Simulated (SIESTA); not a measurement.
# Si under changes of volume

One of the cells (20.165 Å³/atom); the others are scaled copies at fixed shape and fractional positions:

```
Si
1.0
     0.00000    2.72185    2.72185
     2.72185    0.00000    2.72185
     2.72185    2.72185    0.00000
Si
2
Cartesian
  2.7219 2.7219 2.7219
  4.0828 4.0828 4.0828
```

| Property | Result |
| --- | --- |
| Program | SIESTA 5.4.2 |
| Functional | PBE |
| Potentials or basis | PseudoDojo 0.4 standard (PBE files) |
| Basis | SZ (energy shift 0.01 Ry) |
| Grid cutoff | 500 Ry |
| Energy shift | 0.01 Ry |
| k mesh | 8 × 8 × 8 |
| Occupations | fermi-dirac, width 0.05 eV |
| Spin | no spin polarisation |

| volume (Å³/atom) | energy over the lowest point (meV/atom) | pressure (GPa) | gap on the mesh (eV) |
| --- | --- | --- | --- |
| 18.955 | 144.63 | 16.8 | 1.94 |
| 19.358 | 106.06 | 14.0 | 1.95 |
| 19.761 | ? | ? | ? |
| 20.165 | 47.91 | 9.3 | 1.96 |
| 20.568 | 27.18 | 7.2 | 1.97 |
| 20.971 | 11.32 | 5.4 | 1.96 |
| 21.375 | 0.00 | 3.7 | 1.85 |

Question: What does the run at 19.761 Å³/atom give?

Answer: Energy over the lowest point 74.07 meV/atom; pressure 11.5 GPa; gap on the mesh 1.96 eV.

Worked out: A Birch-Murnaghan fit of order 3 (a polynomial in V^(-2/3)) to the other rows has no minimum within the range. It gives 74.05 meV/atom at 19.761 Å³/atom, against the run's 74.07, and -dE/dV = 11.5 GPa, against 11.5. 

Energies are extrapolated to zero smearing.

Caveats: the basis has no polarisation orbitals; the basis of atomic orbitals isn't converged, which shifts pressures, moduli and gaps.

A mesh can miss the band edges.

Run times: 7 timed runs behind this (PBE single point; inputs of 2 atoms) took 2.7 to 3.3 s of wall time each (median 2.8 s), on one thread of Intel Xeon 6975P-C (Granite Rapids). Launch command: `siesta Si.fdf > Si.out 2>&1`. The hosts were shared with other jobs.
